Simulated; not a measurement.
# BGePH (quartet): trial inputs and their diagnosis at a displaced geometry (v2)

3 inputs are run for BGePH (quartet) as typed; the log has to tell whether the result can be used and what must change.

Method: the settings change from run to run; program: unnamed code, Gaussian basis.

25 further runs of the same task are left out: 16 that didn't finish, 9 set aside as unsound or not needed.

### Step 1. The system

The geometry is a PBE0/def2-TZVP stationary point (not a proven minimum) with its atoms shifted at random (size 0.100 Å). No spin-orbit coupling is included. 

4 atoms, charge 0, spin multiplicity 4.

Atoms are counted from 1 here; the program's logs count them from 0.

Bond lengths: Ge1–B2 1.954 Å, B2–P3 1.924 Å, P3–H4 1.372 Å. Angles: Ge1–B2–P3 171.0°, B2–P3–H4 92.5°.

Geometry (Å):

```xyz
4

Ge    0.0646   -0.2876    2.4593
B    -0.1003   -0.2565    0.5128
P    -0.0237   -0.4078   -1.4036
H     0.0594    0.9519   -1.5684
```

### Step 2. Input 1

File in.yaml:

```yaml
crystal:
  periodic: [false, false, false]
  atoms:
    - {symbol: Ge, position_ang: [0.064571, -0.287619, 2.459310]}
    - {symbol: B, position_ang: [-0.100319, -0.256484, 0.512761]}
    - {symbol: P, position_ang: [-0.023681, -0.407824, -1.403627]}
    - {symbol: H, position_ang: [0.059429, 0.951927, -1.568444]}
basis:
  gaussian: {orbitals: STO-3G}
magnetization: {spin_polarized: false, initial_magnetization: 3}
correlation: {method: mp2, frozen_orbitals: {Ge: 20}}
```

The run is started by

```bash
$ dft run in.yaml --threads 1 --pin off --events-out ev --progress --plain --max-ram 2393MiB
```

The log of the run:

```text
Functional definition: HF
  name "HF"
  cite "Fock, Z. Phys. 61, 126 (1930) doi:10.1007/BF01340294"
  parent pbe
  exchange = exact_x
  correlation = 0
Error: "frozen_orbitals" has no count for B
```

It took 0.03 s on 1 thread of Arm Neoverse V2, shared host.

Diagnosis: The run was refused. The frozen-orbital counts are incomplete or too large. Fix: leave frozen_orbitals out, or give each element a count that its core has.

### Step 3. Input 2

File in.yaml:

```yaml
crystal:
  periodic: [false, false, false]
  atoms:
    - {symbol: Ge, position_ang: [0.064571, -0.287619, 2.459310]}
    - {symbol: B, position_ang: [-0.100319, -0.256484, 0.512761]}
    - {symbol: P, position_ang: [-0.023681, -0.407824, -1.403627]}
    - {symbol: H, position_ang: [0.059429, 0.951927, -1.568444]}
basis:
  gaussian: {orbitals: STO-3G}
magnetization: {spin_polarized: false, initial_magnetization: 3}
hamiltonian: {pseudopotentials: {relativity: scalar}}
correlation: {method: qcisd_t, electrons: all}
output: {forces: true}
```

Launched as before.

The log of the run:

```text
Error: YAML parse error: error: line 12 column 23: unknown variant `qcisd_t`, expected one of mp2, rpa, ccsd, ccsd_t, bccd, bccd_t, ccsdt, ccsdt_q, ccsdt_q_b, ccsdtq, fci, sc_nevpt2, fic_nevpt4_sd, fic_mrcisd_q, fic_mrcisd_q_relaxed
  --> <input>:12:23
   |
10 | magnetization: {spin_polarized: false, initial_magnetization: 3}
11 | hamiltonian: {pseudopotentials: {relativity: scalar}}
12 | correlation: {method: qcisd_t, electrons: all}
   |                       ^ unknown variant `qcisd_t`, expected one of mp2, rpa, ccsd, ccsd_t, bccd, bccd_t, ccsdt, ccsdt_q, ccsdt_q_b, ccsdtq, fci, sc_nevpt2, fic_nevpt4_sd, fic_mrcisd_q, fic_mrcisd_q_relaxed
13 | output: {forces: true}
   |
```

It took 0.03 s on 1 thread of Arm Neoverse V2, shared host.

**Diagnosis.** The run was refused. The method's name isn't one that the program knows. To mend it, name one from the list in the message.

### Step 4. Input 3

File in.yaml:

```yaml
crystal:
  periodic: [false, false, false]
  atoms:
    - {symbol: Ge, position_ang: [0.064571, -0.287619, 2.459310]}
    - {symbol: B, position_ang: [-0.100319, -0.256484, 0.512761]}
    - {symbol: P, position_ang: [-0.023681, -0.407824, -1.403627]}
    - {symbol: H, position_ang: [0.059429, 0.951927, -1.568444]}
basis:
  gaussian: {orbitals: STO-3G, fitting: {mean_field: def2-universal-jkfit}}
magnetization: {spin_polarized: false, initial_magnetization: 3}
hamiltonian: {xc: pbe0}
correlation: {method: sc_nevpt2, electrons: outside_noble_gas, active_space: {window: {electrons: 5, orbitals: 5}}}
```

Same command.

The log of the run:

```text
Error: invalid value for `correlation.active_space`: it starts from restricted Hartree–Fock orbitals; set hamiltonian.xc: hf without magnetization.spin_polarized
```

Wall time 0.03 s (1 thread of Arm Neoverse V2, shared host).

**Diagnosis.** The run was refused. An active space is asked on a functional's orbitals. Cure: start from Hartree-Fock.

### Step 5. Summary

```
input               level    ended                                                  cause    time
    1  MP2 on ROHF/STO-3G  refused  the frozen-orbital counts are incomplete or too large  0.03 s
    2    'qcisd_t'/STO-3G  refused     the method's name isn't one that the program knows  0.03 s
    3  NEVPT2(5,5)/STO-3G  refused    an active space is asked on a functional's orbitals  0.03 s
```

3 refused.
